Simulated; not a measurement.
# SiGe2H+ (quintet): the correlation ladder, cc-pVDZ

How much of the correlation energy of SiGe2H+ (quintet) does each wave-function method recover here?

The runs use an electronic-structure code, Gaussian basis; cc-pVDZ, core rule «outside noble gas», up to 33 orbitals frozen.

Plan: UHF; CCSD(T) on ROHF; CCSD(T) on UHF; BCCD(T) on ROHF; CISD as a restricted active space (open shells left free, so some higher excitations enter); CCSDT(Q) on ROHF; CCSDT(Q) on UHF.

27 further runs of the same task are left out: 13 that didn't finish, 14 set aside as unsound or not needed. Runs told in other sessions of the task aren't counted.

### Step 1. What is computed

The geometry is a PBE0/def2-TZVP stationary point (not a proven minimum) of the parent state, kept for this charge and spin. No spin-orbit coupling is included. The filled d shell of Ge may be among the frozen orbitals whatever the setting's name suggests.

4 atoms, charge 1, spin multiplicity 5.

Atoms are counted from 1 here; the program's logs count them from 0.

Bond lengths: Ge1–Ge2 2.396 Å, Ge2–Si3 2.335 Å, Si3–H4 1.535 Å. Angles: Ge1–Ge2–Si3 171.6°, Ge2–Si3–H4 83.1°.

In the tables R marks a restricted open-shell determinant and U an unrestricted one; energies count from the table's Hartree-Fock row.

### Step 2. UHF

in.yaml reads:

```yaml
crystal:
  periodic: [false, false, false]
  atoms:
    - {symbol: Ge, position_ang: [-0.000015, -0.338275, 2.950562]}
    - {symbol: Ge, position_ang: [-0.000058, -0.237035, 0.556558]}
    - {symbol: Si, position_ang: [-0.000003, -0.479908, -1.765641]}
    - {symbol: H, position_ang: [0.000075, 1.055218, -1.741479]}
basis:
  gaussian: {orbitals: cc-pVDZ}
total_charge: 1
magnetization: {spin_polarized: true, initial_magnetization: 4}
hamiltonian: {xc: hf}
output: {orbitals: {seedname: orbitals}}
```

The run is started by

```console
dft run in.yaml --threads 1 --pin off --events-out ev --progress --plain --max-ram 2393MiB
```

The program printed:

```text
Functional definition: HF
  name "HF"
  cite "Fock, Z. Phys. 61, 126 (1930) doi:10.1007/BF01340294"
  parent pbe
  exchange = exact_x
  correlation = 0
886 factors; integrals over basis functions are off by at most 1.3e-3 eV
mean field evaluation 1: about -120812.3550 eV, gradient 8.8e0 eV
mean field evaluation 2: about -120812.3636 eV, gradient 8.8e0 eV
mean field evaluation 4: about -120813.5665 eV, gradient 1.8e0 eV
mean field evaluation 8: about -120813.7432 eV, gradient 4.3e-1 eV
mean field evaluation 16: about -120813.8591 eV, gradient 1.2e-4 eV
mean field evaluation 32: about -120813.4666 eV, gradient 1.5e0 eV
mean field evaluation 64: about -120813.8548 eV, gradient 1.4e-1 eV
mean field evaluation 96: about -120807.4079 eV, gradient 1.2e1 eV
mean field evaluation 128: about -120810.8101 eV, gradient 5.3e0 eV
mean field evaluation 160: about -120813.7554 eV, gradient 4.1e-1 eV
mean field evaluation 192: about -120810.9896 eV, gradient 7.1e0 eV
mean field -120813.85913025 eV, -4439.8274324618 hartree, gradient 2.0e-5 eV, S^2 6.027542; 3 other end points of the search recorded, 0 dependent functions left out
reference -120813.85913025 eV, -4439.8274324618 hartree; 41, 37 occupied and 36, 40 virtual orbitals, 886 factors
Total energy: -120813.85913025 eV, -4439.8274324618 hartree
```

Wall time 15 s (1 thread of Arm Neoverse V1, shared host).

From the report: ⟨S²⟩ of the determinant 6.028 (pure quintet: 6.00).

### Step 3. CCSD(T) on ROHF

in.yaml: that of step 2 with these lines changed.

```diff
@@ -10,4 +10,3 @@
 total_charge: 1
-magnetization: {spin_polarized: true, initial_magnetization: 4}
-hamiltonian: {xc: hf}
-output: {orbitals: {seedname: orbitals}}
+magnetization: {spin_polarized: false, initial_magnetization: 4}
+correlation: {method: ccsd_t, electrons: outside_noble_gas}
```

Launched as before.

The program printed:

```text
Functional definition: HF
  name "HF"
  cite "Fock, Z. Phys. 61, 126 (1930) doi:10.1007/BF01340294"
  parent pbe
  exchange = exact_x
  correlation = 0
886 factors; integrals over basis functions are off by at most 1.3e-3 eV
mean field evaluation 1: about -120812.3620 eV, gradient 9.3e0 eV
mean field evaluation 2: about -120812.3697 eV, gradient 9.3e0 eV
mean field evaluation 4: about -120813.3738 eV, gradient 1.7e0 eV
mean field evaluation 8: about -120813.4890 eV, gradient 7.5e-1 eV
mean field evaluation 16: about -120813.7102 eV, gradient 2.6e-6 eV
mean field evaluation 32: about -120813.3515 eV, gradient 6.4e-1 eV
mean field evaluation 64: about -120813.3487 eV, gradient 4.9e-1 eV
mean field evaluation 96: about -120813.3705 eV, gradient 2.7e-1 eV
mean field evaluation 128: about -120812.5140 eV, gradient 3.4e0 eV
mean field evaluation 160: about -120811.1531 eV, gradient 9.9e0 eV
mean field evaluation 192: about -120808.7059 eV, gradient 1.9e0 eV
mean field evaluation 224: about -120811.5587 eV, gradient 5.7e-4 eV
mean field evaluation 256: about -120812.4507 eV, gradient 9.6e-4 eV
mean field evaluation 288: about -120811.0336 eV, gradient 4.5e0 eV
mean field evaluation 320: about -120811.2087 eV, gradient 7.4e-2 eV
mean field evaluation 352: about -120810.7834 eV, gradient 8.3e-3 eV
mean field evaluation 384: about -120812.4241 eV, gradient 8.6e-1 eV
mean field evaluation 416: about -120810.6728 eV, gradient 2.7e0 eV
mean field evaluation 448: about -120811.0513 eV, gradient 1.7e-4 eV
mean field evaluation 480: about -120811.5585 eV, gradient 8.2e-2 eV
mean field evaluation 512: about -120810.6189 eV, gradient 6.3e0 eV
mean field -120813.71019966 eV, -4439.8219593636 hartree, gradient 5.4e-6 eV, S^2 6.000000; 17 other end points of the search recorded, 0 dependent functions left out
mean field evaluation 544: about -120813.2609 eV, gradient 5.4e0 eV
mean field evaluation 576: about -120813.6371 eV, gradient 1.9e0 eV
determinant -120813.71019966 eV, -4439.8219593636 hartree, with singles and doubles -120819.94027552 eV, -4440.0509104284 hartree
determinant -120812.45616123 eV, -4439.7758743011 hartree, with singles and doubles -120818.67442851 eV, -4440.0043914089 hartree
determinant -120812.45069540 eV, -4439.7756734357 hartree, with singles and doubles -120818.73090710 eV, -4440.0064669589 hartree
determinant -120812.43501518 eV, -4439.7750971982 hartree, with singles and doubles -120818.73997140 eV, -4440.0068000657 hartree
determinant -120811.55870317 eV, -4439.7428933257 hartree, with singles and doubles -120817.40172079 eV, -4439.9576202629 hartree
determinant -120811.21039934 eV, -4439.7300933960 hartree, with singles and doubles -120817.98810854 eV, -4439.9791696152 hartree
determinant -120811.05125601 eV, -4439.7242449865 hartree, with singles and doubles -120818.01862913 eV, -4439.9802912261 hartree
determinant -120810.88518010 eV, -4439.7181418097 hartree, with singles and doubles -120817.35243078 eV, -4439.9558088884 hartree
determinant -120810.78340632 eV, -4439.7144016921 hartree, with singles and doubles -120817.66538852 eV, -4439.9673098733 hartree
33 core orbitals not correlated: weight in the atoms' cores, before any rotation towards them, 1.000 or more for the frozen orbitals, at most 0.000 for the correlated occupied ones
reference -120813.71019966 eV, -4439.8219593636 hartree; 8, 4 occupied and 36, 40 virtual orbitals, 886 factors
second order -4.93382131 eV of doubles, -0.07968149 eV of singles
cycle   1  -6.23218536 eV  change   -2.1e-3 eV  update   1.1e-2
cycle   2  -6.24123800 eV  change   -9.1e-3 eV  update   9.1e-3
cycle   3  -6.24768112 eV  change   -6.4e-3 eV  update   6.4e-3
cycle   4  -6.25663260 eV  change   -9.0e-3 eV  update   3.5e-3
cycle   5  -6.26169921 eV  change   -5.1e-3 eV  update   1.2e-3
cycle   6  -6.26373553 eV  change   -2.0e-3 eV  update   5.9e-4
cycle   7  -6.26366732 eV  change    6.8e-5 eV  update   2.6e-4
cycle   8  -6.26365332 eV  change    1.4e-5 eV  update   1.2e-4
cycle   9  -6.26367159 eV  change   -1.8e-5 eV  update   5.5e-5
cycle  10  -6.26372530 eV  change   -5.4e-5 eV  update   2.9e-5
cycle  11  -6.26373982 eV  change   -1.5e-5 eV  update   1.3e-5
perturbative correction -0.36581396 eV, -0.0134434152 hartree
Total energy: -120820.33975345 eV, -4440.0655909716 hartree
```

Run time: 72 s. Hardware: 1 thread of Arm Neoverse V1, shared host.

From the report: correlation -6.6296 eV; T1 0.071; largest double amplitude 0.10.

### Step 4. CCSD(T) on UHF

in.yaml: that of step 3 with these lines changed.

```diff
@@ -10,3 +10,3 @@
 total_charge: 1
-magnetization: {spin_polarized: false, initial_magnetization: 4}
+magnetization: {spin_polarized: true, initial_magnetization: 4}
 correlation: {method: ccsd_t, electrons: outside_noble_gas}
```

Launched as before.

The program printed:

```text
Functional definition: HF
  name "HF"
  cite "Fock, Z. Phys. 61, 126 (1930) doi:10.1007/BF01340294"
  parent pbe
  exchange = exact_x
  correlation = 0
886 factors; integrals over basis functions are off by at most 1.3e-3 eV
mean field evaluation 1: about -120812.3550 eV, gradient 8.8e0 eV
mean field evaluation 2: about -120812.3636 eV, gradient 8.8e0 eV
mean field evaluation 4: about -120813.5665 eV, gradient 1.8e0 eV
mean field evaluation 8: about -120813.7432 eV, gradient 4.3e-1 eV
mean field evaluation 16: about -120813.8591 eV, gradient 1.2e-4 eV
mean field evaluation 32: about -120813.8502 eV, gradient 5.0e-1 eV
mean field evaluation 64: about -120813.6649 eV, gradient 1.0e0 eV
mean field evaluation 96: about -120812.6675 eV, gradient 2.5e-1 eV
mean field evaluation 128: about -120811.8922 eV, gradient 1.2e-1 eV
mean field evaluation 160: about -120812.2038 eV, gradient 8.0e-3 eV
mean field evaluation 192: about -120811.6544 eV, gradient 8.2e-2 eV
mean field evaluation 224: about -120810.9795 eV, gradient 3.0e-2 eV
mean field evaluation 256: about -120811.1403 eV, gradient 2.8e-1 eV
mean field evaluation 288: about -120810.7395 eV, gradient 1.3e0 eV
mean field -120813.85913025 eV, -4439.8274324618 hartree, gradient 2.5e-6 eV, S^2 6.027542; 15 other end points of the search recorded, 0 dependent functions left out
determinant -120813.85913025 eV, -4439.8274324618 hartree, with singles and doubles -120819.94691819 eV, -4440.0511545420 hartree
determinant -120812.71986630 eV, -4439.7855652837 hartree, with singles and doubles -120818.76365505 eV, -4440.0076704239 hartree
determinant -120812.20375781 eV, -4439.7665986466 hartree, with singles and doubles -120818.06393685 eV, -4439.9819562543 hartree
determinant -120811.89347451 eV, -4439.7551959455 hartree, with singles and doubles -120817.42381032 eV, -4439.9584320381 hartree
determinant -120811.65479793 eV, -4439.7464247432 hartree, with singles and doubles -120817.38777420 eV, -4439.9571077352 hartree
determinant -120811.14322766 eV, -4439.7276248826 hartree, with singles and doubles -120816.76165814 eV, -4439.9340983941 hartree
determinant -120810.97960987 eV, -4439.7216120396 hartree, with singles and doubles -120817.72325829 eV, -4439.9694365479 hartree
33 core orbitals not correlated: weight in the atoms' cores, before any rotation towards them, 1.000 or more for the frozen orbitals, at most 0.000 for the correlated occupied ones
reference -120813.85913025 eV, -4439.8274324618 hartree; 8, 4 occupied and 36, 40 virtual orbitals, 886 factors
second order -4.81841146 eV of doubles, -0.00000000 eV of singles
cycle   1  -6.09031219 eV  change   -2.5e-3 eV  update   1.1e-2
cycle   2  -6.10065221 eV  change   -1.0e-2 eV  update   9.3e-3
cycle   3  -6.10850832 eV  change   -7.9e-3 eV  update   6.5e-3
cycle   4  -6.11700987 eV  change   -8.5e-3 eV  update   3.3e-3
cycle   5  -6.12201552 eV  change   -5.0e-3 eV  update   1.1e-3
cycle   6  -6.12406409 eV  change   -2.0e-3 eV  update   5.4e-4
cycle   7  -6.12396977 eV  change    9.4e-5 eV  update   2.4e-4
cycle   8  -6.12392477 eV  change    4.5e-5 eV  update   1.2e-4
cycle   9  -6.12392060 eV  change    4.2e-6 eV  update   5.7e-5
cycle  10  -6.12396215 eV  change   -4.2e-5 eV  update   3.3e-5
cycle  11  -6.12397443 eV  change   -1.2e-5 eV  update   1.6e-5
cycle  12  -6.12397044 eV  change    4.0e-6 eV  update   8.6e-6
cycle  13  -6.12396430 eV  change    6.1e-6 eV  update   3.7e-6
perturbative correction -0.36056390 eV, -0.0132504788 hartree
Total energy: -120820.34365845 eV, -4440.0657344776 hartree
```

Wall time 43 s (1 thread of Arm Neoverse V1, shared host).

From the report: ⟨S²⟩ of the determinant 6.028 (pure quintet: 6.00); correlation -6.4845 eV; T1 0.070; largest double amplitude 0.10.

### Step 5. BCCD(T) on ROHF

in.yaml: that of step 4 with these lines changed.

```diff
@@ -10,3 +10,3 @@
 total_charge: 1
-magnetization: {spin_polarized: true, initial_magnetization: 4}
-correlation: {method: ccsd_t, electrons: outside_noble_gas}
+magnetization: {spin_polarized: false, initial_magnetization: 4}
+correlation: {method: bccd_t, electrons: outside_noble_gas}
```

The command is unchanged.

The program printed:

```text
Functional definition: HF
  name "HF"
  cite "Fock, Z. Phys. 61, 126 (1930) doi:10.1007/BF01340294"
  parent pbe
  exchange = exact_x
  correlation = 0
886 factors; integrals over basis functions are off by at most 1.3e-3 eV
mean field evaluation 1: about -120812.3620 eV, gradient 9.3e0 eV
mean field evaluation 2: about -120812.3697 eV, gradient 9.3e0 eV
mean field evaluation 4: about -120813.3738 eV, gradient 1.7e0 eV
mean field evaluation 8: about -120813.4890 eV, gradient 7.5e-1 eV
mean field evaluation 16: about -120813.7102 eV, gradient 2.6e-6 eV
mean field evaluation 32: about -120813.3515 eV, gradient 6.4e-1 eV
mean field evaluation 64: about -120813.3487 eV, gradient 4.9e-1 eV
mean field evaluation 96: about -120813.3705 eV, gradient 2.7e-1 eV
mean field evaluation 128: about -120812.5140 eV, gradient 3.4e0 eV
mean field evaluation 160: about -120811.1531 eV, gradient 9.9e0 eV
mean field evaluation 192: about -120808.7059 eV, gradient 1.9e0 eV
mean field evaluation 224: about -120811.5587 eV, gradient 5.7e-4 eV
mean field evaluation 256: about -120812.4507 eV, gradient 9.6e-4 eV
mean field evaluation 288: about -120811.0336 eV, gradient 4.5e0 eV
mean field evaluation 320: about -120811.2087 eV, gradient 7.4e-2 eV
mean field evaluation 352: about -120810.7834 eV, gradient 8.3e-3 eV
mean field evaluation 384: about -120812.4241 eV, gradient 8.6e-1 eV
mean field evaluation 416: about -120810.6728 eV, gradient 2.7e0 eV
mean field evaluation 448: about -120811.0513 eV, gradient 1.7e-4 eV
mean field evaluation 480: about -120811.5585 eV, gradient 8.2e-2 eV
mean field evaluation 512: about -120810.6189 eV, gradient 6.3e0 eV
mean field -120813.71019966 eV, -4439.8219593636 hartree, gradient 5.4e-6 eV, S^2 6.000000; 17 other end points of the search recorded, 0 dependent functions left out
mean field evaluation 544: about -120813.2609 eV, gradient 5.4e0 eV
mean field evaluation 576: about -120813.6371 eV, gradient 1.9e0 eV
determinant -120813.71019966 eV, -4439.8219593636 hartree, with singles and doubles -120819.94027552 eV, -4440.0509104284 hartree
determinant -120812.45616123 eV, -4439.7758743011 hartree, with singles and doubles -120818.67442851 eV, -4440.0043914089 hartree
determinant -120812.45069540 eV, -4439.7756734357 hartree, with singles and doubles -120818.73090710 eV, -4440.0064669589 hartree
determinant -120812.43501518 eV, -4439.7750971982 hartree, with singles and doubles -120818.73997140 eV, -4440.0068000657 hartree
determinant -120811.55870317 eV, -4439.7428933257 hartree, with singles and doubles -120817.40172079 eV, -4439.9576202629 hartree
determinant -120811.21039934 eV, -4439.7300933960 hartree, with singles and doubles -120817.98810854 eV, -4439.9791696152 hartree
determinant -120811.05125601 eV, -4439.7242449865 hartree, with singles and doubles -120818.01862913 eV, -4439.9802912261 hartree
determinant -120810.88518010 eV, -4439.7181418097 hartree, with singles and doubles -120817.35243078 eV, -4439.9558088884 hartree
determinant -120810.78340632 eV, -4439.7144016921 hartree, with singles and doubles -120817.66538852 eV, -4439.9673098733 hartree
33 core orbitals not correlated: weight in the atoms' cores, before any rotation towards them, 1.000 or more for the frozen orbitals, at most 0.000 for the correlated occupied ones
reference -120813.71019966 eV, -4439.8219593636 hartree; 8, 4 occupied and 36, 40 virtual orbitals, 886 factors
second order -4.93382131 eV of doubles, -0.07968149 eV of singles
cycle   1  -6.25102880 eV  change   -2.1e-2 eV  update   3.9e-2
cycle   2  -6.25984233 eV  change   -8.8e-3 eV  update   1.9e-2
cycle   3  -6.25594177 eV  change    3.9e-3 eV  update   1.7e-2
cycle   4  -6.26579598 eV  change   -9.9e-3 eV  update   1.3e-2
cycle   5  -6.28750575 eV  change   -2.2e-2 eV  update   9.5e-3
cycle   6  -6.27799645 eV  change    9.5e-3 eV  update   6.4e-3
cycle   7  -6.27342003 eV  change    4.6e-3 eV  update   3.6e-3
cycle   8  -6.27040037 eV  change    3.0e-3 eV  update   1.9e-3
cycle   9  -6.26994881 eV  change    4.5e-4 eV  update   1.1e-3
cycle  10  -6.27129887 eV  change   -1.4e-3 eV  update   6.7e-4
cycle  11  -6.27082468 eV  change    4.7e-4 eV  update   3.8e-4
cycle  12  -6.27062243 eV  change    2.0e-4 eV  update   2.1e-4
cycle  13  -6.27112899 eV  change   -5.1e-4 eV  update   1.2e-4
cycle  14  -6.27105483 eV  change    7.4e-5 eV  update   5.8e-5
cycle  15  -6.27100726 eV  change    4.8e-5 eV  update   3.0e-5
cycle  16  -6.27101786 eV  change   -1.1e-5 eV  update   1.6e-5
cycle  17  -6.27102062 eV  change   -2.8e-6 eV  update   9.0e-6
perturbative correction -0.38378776 eV, -0.0141039400 hartree
Total energy: -120820.36500804 eV, -4440.0665190606 hartree
```

It took 74 s on 1 thread of Arm Neoverse V1, shared host.

From the report: correlation -6.6548 eV; largest double amplitude 0.11.

### Step 6. CISD as a restricted active space (open shells left free, so some higher excitations enter)

in.yaml: that of step 5 with these lines changed.

```diff
@@ -11,2 +11,2 @@
 magnetization: {spin_polarized: false, initial_magnetization: 4}
-correlation: {method: bccd_t, electrons: outside_noble_gas}
+correlation: {active_space: {ras: {orbitals: [4, 4, 36], electrons: 12, max_holes: 2, max_particles: 2}, fixed_orbitals: true}}
```

Launched as before.

The program printed:

```text
Functional definition: HF
  name "HF"
  cite "Fock, Z. Phys. 61, 126 (1930) doi:10.1007/BF01340294"
  parent pbe
  exchange = exact_x
  correlation = 0
886 factors; integrals over basis functions are off by at most 1.3e-3 eV
mean field evaluation 1: about -120812.3620 eV, gradient 9.3e0 eV
mean field evaluation 2: about -120812.3697 eV, gradient 9.3e0 eV
mean field evaluation 4: about -120813.3738 eV, gradient 1.7e0 eV
mean field evaluation 8: about -120813.4890 eV, gradient 7.5e-1 eV
mean field evaluation 16: about -120813.7102 eV, gradient 2.6e-6 eV
mean field evaluation 32: about -120813.6950 eV, gradient 5.0e-1 eV
mean field -120813.71019966 eV, -4439.8219593636 hartree, gradient 5.4e-6 eV, S^2 6.000000; 8 other end points of the search recorded, 0 dependent functions left out
reference -120813.71019966 eV, -4439.8219593636 hartree; 41, 37 occupied and 36, 40 virtual orbitals, 886 factors
state -120819.30436555 eV, -4440.0275411682 hartree
Total energy: -120819.30436555 eV, -4440.0275411682 hartree
```

It took 35 s on 1 thread of Arm Neoverse V1, shared host.

From the report: 556,289 determinants.

(Continued in part 2 of 2.)
